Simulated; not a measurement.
# AlGaHCl+ (doublet): correlated methods under varied settings

Aim: run AlGaHCl+ (doublet) at one geometry under a spread of methods and options, and see what each costs and gives.

The runs use an electronic-structure code, Gaussian basis; the settings change from run to run.

21 further runs of the same task are left out: 1 for a known fault of the program, 7 that didn't finish, 13 set aside as unsound or not needed. Runs told in other sessions of the task aren't counted.

**1. The system**

The geometry is a PBE0/def2-TZVP stationary point (not a proven minimum) of the parent state, kept for this charge and spin. No spin-orbit coupling is included. The filled d shell of Ga may be among the frozen orbitals whatever the setting's name suggests.

4 atoms, charge 1, spin multiplicity 2.

Atoms are counted from 1 here; the program's logs count them from 0.

Bond lengths: Al1–Ga2 2.726 Å, Al1–H4 1.642 Å, Ga2–Cl3 2.183 Å. Angles: Ga2–Al1–H4 96.0°, Al1–Ga2–Cl3 137.1°.

**2. MP2 on UHF/6-31G***

The input, in.yaml:

```yaml
crystal:
  periodic: [false, false, false]
  atoms:
    - {symbol: Al, position_ang: [0.000000, -0.534823, 2.550449]}
    - {symbol: Ga, position_ang: [0.000000, 0.411320, -0.006530]}
    - {symbol: Cl, position_ang: [0.000000, -0.428549, -2.021345]}
    - {symbol: H, position_ang: [0.000000, 0.937760, 3.277007]}
basis:
  gaussian: {orbitals: "6-31G*"}
total_charge: 1
magnetization: {spin_polarized: true, initial_magnetization: 1}
correlation: {method: mp2, electrons: outside_noble_gas}
scf: {lower_state_search: off}
output: {forces: true}
```

The run is started by

```sh
> dft run in.yaml --threads 1 --pin off --events-out ev --progress --plain --max-ram 2393MiB
```

The program printed:

```text
Functional definition: HF
  name "HF"
  cite "Fock, Z. Phys. 61, 126 (1930) doi:10.1007/BF01340294"
  parent pbe
  exchange = exact_x
  correlation = 0
these checks for a lower state are left out or cut short: starts, cluster_reference, orbital_swaps, neighbouring_geometries, increment
672 factors; integrals over basis functions are off by at most 7.0e-4 eV
mean field evaluation 1: about -71417.9455 eV, gradient 2.0e1 eV
mean field evaluation 2: about -71417.9803 eV, gradient 2.0e1 eV
mean field evaluation 4: about -71421.9117 eV, gradient 2.4e0 eV
mean field evaluation 8: about -71422.0750 eV, gradient 2.8e-1 eV
mean field evaluation 16: about -71422.0812 eV, gradient 3.0e-6 eV
mean field -71422.08118901 eV, -2624.7130720708 hartree, gradient 3.0e-6 eV, S^2 0.802979; 0 other end points of the search recorded, 0 dependent functions left out
24 core orbitals not correlated: weight in the atoms' cores, before any rotation towards them, 0.989 or more for the frozen orbitals, at most 0.012 for the correlated occupied ones
reference -71422.08118901 eV, -2624.7130720708 hartree; 7, 6 occupied and 44, 45 virtual orbitals, 672 factors
second order -5.45037547 eV of doubles, -0.00000000 eV of singles
the calculation of the forces begins
Total energy: -71427.53156449 eV, -2624.9133696750 hartree
Atom 0 at     0.000000    -0.534823     2.550449 Å, force     0.000000     1.192507     0.272531 eV/Å
Atom 1 at     0.000000     0.411320    -0.006530 Å, force    -0.000000    -1.103194    -1.407073 eV/Å
Atom 2 at     0.000000    -0.428549    -2.021345 Å, force    -0.000000     0.721778     1.030291 eV/Å
Atom 3 at     0.000000     0.937760     3.277007 Å, force    -0.000000    -0.811091     0.104251 eV/Å
Dipole moment:    -0.000000    -0.051787     1.554119 e Å
Checks for a lower state left out: starts, cluster_reference, orbital_swaps, neighbouring_geometries, increment
```

Wall time 3.3 s (1 thread of Arm Neoverse V2, shared host).

From the report: ⟨S²⟩ of the determinant 0.803 (pure doublet: 0.75).

**3. CCSD(T)/cc-pVDZ**

in.yaml, as its differences from that of step 2:

```diff
@@ -8,7 +8,6 @@
 basis:
-  gaussian: {orbitals: "6-31G*"}
+  gaussian: {orbitals: cc-pVDZ}
 total_charge: 1
 magnetization: {spin_polarized: true, initial_magnetization: 1}
-correlation: {method: mp2, electrons: outside_noble_gas}
-scf: {lower_state_search: off}
-output: {forces: true}
+hamiltonian: {xc: {name: PBE0}}
+correlation: {method: ccsd_t, electrons: outside_noble_gas}
```

Same command.

The program printed (excerpt; [...] marks lines left out):

```text
Functional definition: PBE0
  name "PBE0"
  cite "Adamo & Barone, J. Chem. Phys. 110, 6158 (1999) doi:10.1063/1.478522"
  cite "Perdew, Burke & Ernzerhof, Phys. Rev. Lett. 77, 3865 (1996) doi:10.1103/PhysRevLett.77.3865"
  parent pbe
[...]
742 factors; integrals over basis functions are off by at most 1.0e-3 eV
[...]
mean field -71491.78101186 eV, -2627.2744933164 hartree, gradient 8.3e-6 eV, S^2 0.758883; 0 other end points of the search recorded, 0 dependent functions left out
24 core orbitals not correlated: weight in the atoms' cores, before any rotation towards them, 0.992 or more for the frozen orbitals, at most 0.010 for the correlated occupied ones
reference -71429.26039464 eV, -2624.9769030115 hartree; 7, 6 occupied and 37, 38 virtual orbitals, 742 factors
second order -6.14667433 eV of doubles, -0.24023917 eV of singles
cycle   1  -6.76740888 eV  change   -3.9e-1 eV  update   9.1e-2
[...]
cycle  13  -7.05499846 eV  change   -8.9e-6 eV  update   1.0e-5
perturbative correction -0.21954149 eV, -0.0080680009 hartree
Total energy: -71436.53493459 eV, -2625.2442374238 hartree
```

Wall time 6.5 s (1 thread of Arm Neoverse V2, shared host); peak memory 0.26 GiB.

From the report: ⟨S²⟩ of the determinant 0.759 (pure doublet: 0.75); correlation -7.2745 eV; T1 0.018; largest double amplitude 0.05. The orbitals are Kohn-Sham ones, so correlation energy and T1 don't compare with those on Hartree-Fock orbitals.

**4. MP2 on ROHF/6-31G**

The input, in.yaml:

```yaml
crystal:
  periodic: [false, false, false]
  atoms:
    - {symbol: Al, position_ang: [0.000000, -0.534823, 2.550449]}
    - {symbol: Ga, position_ang: [0.000000, 0.411320, -0.006530]}
    - {symbol: Cl, position_ang: [0.000000, -0.428549, -2.021345]}
    - {symbol: H, position_ang: [0.000000, 0.937760, 3.277007]}
basis:
  gaussian: {orbitals: 6-31G}
total_charge: 1
magnetization: {spin_polarized: false, initial_magnetization: 1}
correlation: {method: mp2, electrons: valence}
scf: {lower_state_search: light}
output: {forces: true}
```

The command is unchanged.

The program printed (excerpt; [...] marks lines left out):

```text
Functional definition: HF
  name "HF"
  cite "Fock, Z. Phys. 61, 126 (1930) doi:10.1007/BF01340294"
  parent pbe
[...]
563 factors; integrals over basis functions are off by at most 2.0e-4 eV
[...]
mean field -71419.76903013 eV, -2624.6281017992 hartree, gradient 5.6e-6 eV, S^2 0.750000; 2 other end points of the search recorded, 0 dependent functions left out
19 core orbitals not correlated: weight in the atoms' cores, before any rotation towards them, 1.000 or more for the frozen orbitals, at most 0.000 for the correlated occupied ones
reference -71419.76903013 eV, -2624.6281017992 hartree; 12, 11 occupied and 26, 27 virtual orbitals, 563 factors
second order -7.15175605 eV of doubles, -0.02446809 eV of singles
[...]
Total energy: -71426.94525427 eV, -2624.8918231721 hartree
Atom 0 at     0.000000    -0.534823     2.550449 Å, force     0.000000     0.855206     0.267544 eV/Å
Atom 1 at     0.000000     0.411320    -0.006530 Å, force    -0.000000    -0.446639    -0.192867 eV/Å
Atom 2 at     0.000000    -0.428549    -2.021345 Å, force     0.000000     0.133256    -0.315893 eV/Å
Atom 3 at     0.000000     0.937760     3.277007 Å, force    -0.000000    -0.541823     0.241216 eV/Å
Dipole moment:    -0.000000    -0.046684     1.708770 e Å
```

Wall time 3 s (1 thread of Arm Neoverse V2, shared host).

**5. BCCD(T)/cc-pVDZ**

The input, in.yaml:

```yaml
crystal:
  periodic: [false, false, false]
  atoms:
    - {symbol: Al, position_ang: [0.000000, -0.534823, 2.550449]}
    - {symbol: Ga, position_ang: [0.000000, 0.411320, -0.006530]}
    - {symbol: Cl, position_ang: [0.000000, -0.428549, -2.021345]}
    - {symbol: H, position_ang: [0.000000, 0.937760, 3.277007]}
basis:
  gaussian: {orbitals: cc-pVDZ}
total_charge: 1
magnetization: {spin_polarized: true, initial_magnetization: 1}
hamiltonian: {xc: {name: B3LYP}, pseudopotentials: {relativity: scalar}}
correlation: {method: bccd_t, electrons: outside_noble_gas}
```

The command is unchanged.

The program printed (excerpt; [...] marks lines left out):

```text
Functional definition: B3LYP
  name "B3LYP"
  cite "Stephens, Devlin, Chabalowski & Frisch, J. Phys. Chem. 98, 11623 (1994) doi:10.1021/j100096a001"
  cite "Becke, Phys. Rev. A 38, 3098 (1988) doi:10.1103/PhysRevA.38.3098"
  cite "Lee, Yang & Parr, Phys. Rev. B 37, 785 (1988) doi:10.1103/PhysRevB.37.785"
  cite "Vosko, Wilk & Nusair, Can. J. Phys. 58, 1200 (1980) doi:10.1139/p80-159"
[...]
741 factors; integrals over basis functions are off by at most 1.0e-3 eV
[...]
mean field -71961.96471895 eV, -2644.5534258500 hartree, gradient 4.6e-6 eV, S^2 0.757198; 0 other end points of the search recorded, 0 dependent functions left out
24 core orbitals not correlated: weight in the atoms' cores, before any rotation towards them, 0.993 or more for the frozen orbitals, at most 0.011 for the correlated occupied ones
reference -71882.80716612 eV, -2641.6444394383 hartree; 7, 6 occupied and 37, 38 virtual orbitals, 741 factors
second order -6.22460872 eV of doubles, -0.31788515 eV of singles
cycle   1  -6.90300176 eV  change   -3.7e-1 eV  update   9.7e-2
[...]
cycle  13  -7.19135092 eV  change   -1.0e-5 eV  update   1.6e-5
perturbative correction -0.21356214 eV, -0.0078482638 hartree
Total energy: -71890.21207918 eV, -2641.9165649740 hartree
Relativity: scalar
```

It took 7 s on 1 thread of Arm Neoverse V2, shared host; peak memory 0.27 GiB.

From the report: ⟨S²⟩ of the determinant 0.757 (pure doublet: 0.75); correlation -7.4049 eV; largest double amplitude 0.05.

**6. CCSD(T) on ROHF/cc-pVDZ**

The input, in.yaml:

```yaml
crystal:
  periodic: [false, false, false]
  atoms:
    - {symbol: Al, position_ang: [0.000000, -0.534823, 2.550449]}
    - {symbol: Ga, position_ang: [0.000000, 0.411320, -0.006530]}
    - {symbol: Cl, position_ang: [0.000000, -0.428549, -2.021345]}
    - {symbol: H, position_ang: [0.000000, 0.937760, 3.277007]}
basis:
  gaussian: {orbitals: cc-pVDZ, fitting: {mean_field: def2-universal-jkfit}, point_charges: [{charge: -0.50, position_ang: [4.526, -0.988, 0.384]}]}
total_charge: 1
magnetization: {spin_polarized: false, initial_magnetization: 1}
correlation: {method: ccsd_t, electrons: outside_noble_gas}
output: {forces: true}
```

The command is unchanged.

The program printed (excerpt; [...] marks lines left out):

```text
Functional definition: HF
  name "HF"
  cite "Fock, Z. Phys. 61, 126 (1930) doi:10.1007/BF01340294"
  parent pbe
[...]
540 factors; integrals over basis functions are off by at most 4.3e-1 eV
[...]
mean field -71431.28191316 eV, -2625.0511924467 hartree, gradient 2.8e-6 eV, S^2 0.750000; 4 other end points of the search recorded, 0 dependent functions left out
[...]
determinant -71431.28191316 eV, -2625.0511924467 hartree, with singles and doubles -71438.06733628 eV, -2625.3005521469 hartree
determinant -71428.39411454 eV, -2624.9450678050 hartree, with singles and doubles -71435.56491047 eV, -2625.2085896946 hartree
determinant -71428.15271097 eV, -2624.9361963872 hartree, with singles and doubles -71435.73759826 eV, -2625.2149358540 hartree
24 core orbitals not correlated: weight in the atoms' cores, before any rotation towards them, 0.990 or more for the frozen orbitals, at most 0.010 for the correlated occupied ones
reference -71431.28191316 eV, -2625.0511924467 hartree; 7, 6 occupied and 37, 38 virtual orbitals, 540 factors
second order -5.83220450 eV of doubles, -0.02737066 eV of singles
cycle   1  -6.78656924 eV  change   -1.1e-3 eV  update   2.1e-3
[...]
cycle  12  -6.78787218 eV  change   -8.9e-7 eV  update   1.2e-6
perturbative correction -0.19476665 eV, -0.0071575425 hartree
[...]
Total energy: -71438.26455199 eV, -2625.3077996908 hartree
Atom 0 at     0.000000    -0.534823     2.550449 Å, force     0.148338     1.014199     0.105586 eV/Å
Atom 1 at     0.000000     0.411320    -0.006530 Å, force     0.195565    -0.993904    -1.075251 eV/Å
Atom 2 at     0.000000    -0.428549    -2.021345 Å, force    -0.042084     0.570663     0.704837 eV/Å
Atom 3 at     0.000000     0.937760     3.277007 Å, force     0.001904    -0.661882     0.187116 eV/Å
Dipole moment:     0.127459    -0.104597     1.510908 e Å
```

Wall time 12 s (1 thread of Arm Neoverse V2, shared host).

From the report: correlation -6.9826 eV; T1 0.028; largest double amplitude 0.06.

**7. CCSD on ROHF/cc-pVDZ**

The input, in.yaml:

```yaml
crystal:
  periodic: [false, false, false]
  atoms:
    - {symbol: Al, position_ang: [0.000000, -0.534823, 2.550449]}
    - {symbol: Ga, position_ang: [0.000000, 0.411320, -0.006530]}
    - {symbol: Cl, position_ang: [0.000000, -0.428549, -2.021345]}
    - {symbol: H, position_ang: [0.000000, 0.937760, 3.277007]}
basis:
  gaussian: {orbitals: cc-pVDZ}
total_charge: 1
magnetization: {spin_polarized: false, initial_magnetization: 1}
correlation: {method: ccsd, electrons: outside_noble_gas}
accuracy: high
```

Same command.

The program printed (excerpt; [...] marks lines left out):

```text
Functional definition: HF
  name "HF"
  cite "Fock, Z. Phys. 61, 126 (1930) doi:10.1007/BF01340294"
  parent pbe
[...]
1431 factors; integrals over basis functions are off by at most 4.4e-9 eV
[...]
mean field -71429.75472513 eV, -2624.9950693218 hartree, gradient 1.7e-8 eV, S^2 0.750000; 2 other end points of the search recorded, 0 dependent functions left out
determinant -71429.75472513 eV, -2624.9950693218 hartree, with singles and doubles -71436.55539027 eV, -2625.2449891561 hartree
determinant -71426.96838508 eV, -2624.8926732134 hartree, with singles and doubles -71434.15001785 eV, -2625.1565933500 hartree
determinant -71426.62827586 eV, -2624.8801744303 hartree, with singles and doubles -71434.22560039 eV, -2625.1593709573 hartree
24 core orbitals not correlated: weight in the atoms' cores, before any rotation towards them, 0.990 or more for the frozen orbitals, at most 0.010 for the correlated occupied ones
reference -71429.75472513 eV, -2624.9950693218 hartree; 7, 6 occupied and 37, 38 virtual orbitals, 1431 factors
second order -5.84831184 eV of doubles, -0.02798264 eV of singles
cycle   1  -6.80183418 eV  change   -1.2e-3 eV  update   2.1e-3
[...]
cycle  25  -6.80315128 eV  change  -5.4e-10 eV  update   1.2e-9
Total energy: -71436.55787641 eV, -2625.2450805200 hartree
```

Wall time 11 s (1 thread of Arm Neoverse V2, shared host); peak memory 0.25 GiB.

From the report: correlation -6.8032 eV; T1 0.028; largest double amplitude 0.06.

**8. BCCD/6-31G**

in.yaml, as its differences from that of step 7:

```diff
@@ -8,6 +8,6 @@
 basis:
-  gaussian: {orbitals: cc-pVDZ}
+  gaussian: {orbitals: 6-31G, fitting: {mean_field: def2-universal-jkfit}}
 total_charge: 1
-magnetization: {spin_polarized: false, initial_magnetization: 1}
-correlation: {method: ccsd, electrons: outside_noble_gas}
-accuracy: high
+magnetization: {spin_polarized: true, initial_magnetization: 1}
+hamiltonian: {xc: {name: PBE}}
+correlation: {method: bccd, electrons: outside_noble_gas}
```

The command is unchanged.

The program printed (excerpt; [...] marks lines left out):

```text
Functional definition: PBE
  name "PBE"
  cite "Perdew, Burke & Ernzerhof, Phys. Rev. Lett. 77, 3865 (1996) doi:10.1103/PhysRevLett.77.3865"
  parent pbe
[...]
540 factors; integrals over basis functions are off by at most 1.0e-1 eV
[...]
mean field -71478.74341271 eV, -2626.7953703846 hartree, gradient 8.1e-6 eV, S^2 0.753253; 1 other end points of the search recorded, 0 dependent functions left out
24 core orbitals not correlated: weight in the atoms' cores, before any rotation towards them, 0.972 or more for the frozen orbitals, at most 0.029 for the correlated occupied ones
reference -71418.91303471 eV, -2624.5966445478 hartree; 7, 6 occupied and 26, 27 virtual orbitals, 540 factors
second order -2.97056234 eV of doubles, -0.48332642 eV of singles
cycle   1  -3.51876543 eV  change   -9.0e-2 eV  update   1.2e-1
[...]
cycle  14  -3.80283526 eV  change   -3.2e-6 eV  update   6.1e-6
Total energy: -71422.71586997 eV, -2624.7363961658 hartree
```

Wall time 5.5 s (1 thread of Arm Neoverse V2, shared host).

From the report: ⟨S²⟩ of the determinant 0.753 (pure doublet: 0.75); correlation -3.8028 eV; largest double amplitude 0.06.

**9. BCCD(T) on UHF/cc-pVDZ**

in.yaml, as its differences from that of step 8:

```diff
@@ -8,6 +8,6 @@
 basis:
-  gaussian: {orbitals: 6-31G, fitting: {mean_field: def2-universal-jkfit}}
+  gaussian: {orbitals: cc-pVDZ, fitting: {mean_field: def2-universal-jkfit}}
 total_charge: 1
 magnetization: {spin_polarized: true, initial_magnetization: 1}
-hamiltonian: {xc: {name: PBE}}
-correlation: {method: bccd, electrons: outside_noble_gas}
+correlation: {method: bccd_t, electrons: outside_noble_gas}
+scf: {lower_state_search: full}
```

Same command.

The program printed (excerpt; [...] marks lines left out):

```text
Functional definition: HF
  name "HF"
  cite "Fock, Z. Phys. 61, 126 (1930) doi:10.1007/BF01340294"
  parent pbe
[...]
540 factors; integrals over basis functions are off by at most 4.3e-1 eV
[...]
mean field -71429.84275746 eV, -2624.9983044503 hartree, gradient 2.4e-6 eV, S^2 0.801673; 6 other end points of the search recorded, 0 dependent functions left out
determinant -71429.84275746 eV, -2624.9983044503 hartree, with singles and doubles -71436.55729220 eV, -2625.2450590508 hartree
determinant -71427.19497867 eV, -2624.9010003745 hartree, with singles and doubles -71434.07818853 eV, -2625.1539536712 hartree
determinant -71426.37237671 eV, -2624.8707703100 hartree, with singles and doubles -71432.98100883 eV, -2625.1136330608 hartree
24 core orbitals not correlated: weight in the atoms' cores, before any rotation towards them, 0.990 or more for the frozen orbitals, at most 0.010 for the correlated occupied ones
reference -71429.84275746 eV, -2624.9983044503 hartree; 7, 6 occupied and 37, 38 virtual orbitals, 540 factors
second order -5.78024838 eV of doubles, -0.00000000 eV of singles
cycle   1  -6.70386324 eV  change    1.1e-2 eV  update   1.1e-2
[...]
cycle  11  -6.70206834 eV  change   -3.5e-6 eV  update   1.3e-5
perturbative correction -0.20987376 eV, -0.0077127183 hartree
Total energy: -71436.75469956 eV, -2625.2523136372 hartree
```

It took 9 s on 1 thread of Arm Neoverse V2, shared host.

From the report: ⟨S²⟩ of the determinant 0.802 (pure doublet: 0.75); correlation -6.9119 eV; largest double amplitude 0.06.

**10. NEVPT4(SD)(11,7)/STO-3G**

The input, in.yaml:

```yaml
crystal:
  periodic: [false, false, false]
  atoms:
    - {symbol: Al, position_ang: [0.000000, -0.534823, 2.550449]}
    - {symbol: Ga, position_ang: [0.000000, 0.411320, -0.006530]}
    - {symbol: Cl, position_ang: [0.000000, -0.428549, -2.021345]}
    - {symbol: H, position_ang: [0.000000, 0.937760, 3.277007]}
basis:
  gaussian: {orbitals: STO-3G}
total_charge: 1
magnetization: {spin_polarized: false, initial_magnetization: 1}
correlation: {method: fic_nevpt4_sd, electrons: valence, active_space: {window: {electrons: 11, orbitals: 7}}}
accuracy: high
scf: {lower_state_search: light}
```

Launched as before.

The program printed (excerpt; [...] marks lines left out):

```text
Functional definition: HF
  name "HF"
  cite "Fock, Z. Phys. 61, 126 (1930) doi:10.1007/BF01340294"
  parent pbe
[...]
572 factors; integrals over basis functions are off by at most 1.2e-8 eV
[...]
mean field -70612.63380975 eV, -2594.9664295461 hartree, gradient 2.4e-8 eV, S^2 0.750000; 13 other end points of the search recorded, 0 dependent functions left out
reference -70612.63380975 eV, -2594.9664295461 hartree; 31, 30 occupied and 6, 7 virtual orbitals, 572 factors
state -70613.90341819 eV, -2595.0130867955 hartree
state -70613.90341819 eV, -2595.0130867955 hartree; corrected -70615.72931129 eV, -2595.0801871293 hartree
state -70613.90243679 eV, -2595.0130507297 hartree
state -70613.90243679 eV, -2595.0130507297 hartree; corrected -70615.75686050 eV, -2595.0811995441 hartree
state -70613.90243679 eV, -2595.0130507297 hartree; corrected -70615.75686050 eV, -2595.0811995441 hartree
the orbitals are reached from a further start. From the first start the search ends at -70613.90000372 eV, -2595.0129613162 hartree
WARN: 1 active orbitals are nearly empty or full. The corrections depend on them more than the energy does, and are more stable in an active space without them
WARN: the results are in doubt because another end's mean lies 0.001 eV lower, and its corrected mean 0.028 eV higher
Total energy: -70615.75686050 eV, -2595.0811995441 hartree
In doubt: another end's mean lies 0.001 eV lower, and its corrected mean 0.028 eV higher
```

It took 21 s on 1 thread of Arm Neoverse V2, shared host.

From the report: 147 determinants; active occupations 2.00, 2.00, 2.00, 2.00, 1.68, 1.00, 0.32. The program marks this result as in doubt; its last lines say why.

**11. All runs side by side**

Where basis and cores are those of an earlier UCCSDT(Q)/cc-pVDZ run (-71436.8083 eV), and the records show the same count of frozen orbitals and kind of state, the miss against it is given; a blank cell means that this couldn't be shown. † marks a result that the program doubts.

```tsv
level	correlated	functions	energy (eV)	from UCCSDT(Q) (meV)	time
MP2 on UHF/6-31G*	outside noble gas	75	-71427.5316		3.3 s
CCSD(T)/cc-pVDZ (on PBE0 orbitals)	outside noble gas	68	-71436.5349	273.3	6.5 s
MP2 on ROHF/6-31G	valence	57	-71426.9453		3 s
BCCD(T)/cc-pVDZ (on B3LYP orbitals, relativity set)	outside noble gas	68	-71890.2121		7 s
CCSD(T) on ROHF/cc-pVDZ (beside a point charge)	outside noble gas	68	-71438.2646		12 s
CCSD on ROHF/cc-pVDZ	outside noble gas	68	-71436.5579	250.4	11 s
BCCD/6-31G (on PBE orbitals)	outside noble gas	57	-71422.7159		5.5 s
BCCD(T) on UHF/cc-pVDZ	outside noble gas	68	-71436.7547	53.6	9 s
NEVPT4(SD)(11,7)/STO-3G †	valence	37	-70615.7569		21 s
```

**12. Results**

```
quantity                            value
    runs                                9
quickest           MP2 on ROHF/6-31G, 3 s
 slowest  NEVPT4(SD)(11,7)/STO-3G †, 21 s
```

What this shows: Total energies in different bases, with other cores or another treatment of relativity can't be set against each other. «valence» and «outside noble gas» are the program's key words; the logs give how many orbitals each freezes, and for Ga to Kr the 3d shell needn't follow the word's plain sense. NEVPT4(SD)(11,7)/STO-3G † took 7 times as long as MP2 on ROHF/6-31G; the jobs differ in more than the method. Among the correlated runs with a miss given, it spans +54 to +273 meV. Cores frozen from Kohn-Sham orbitals shift the total energy.
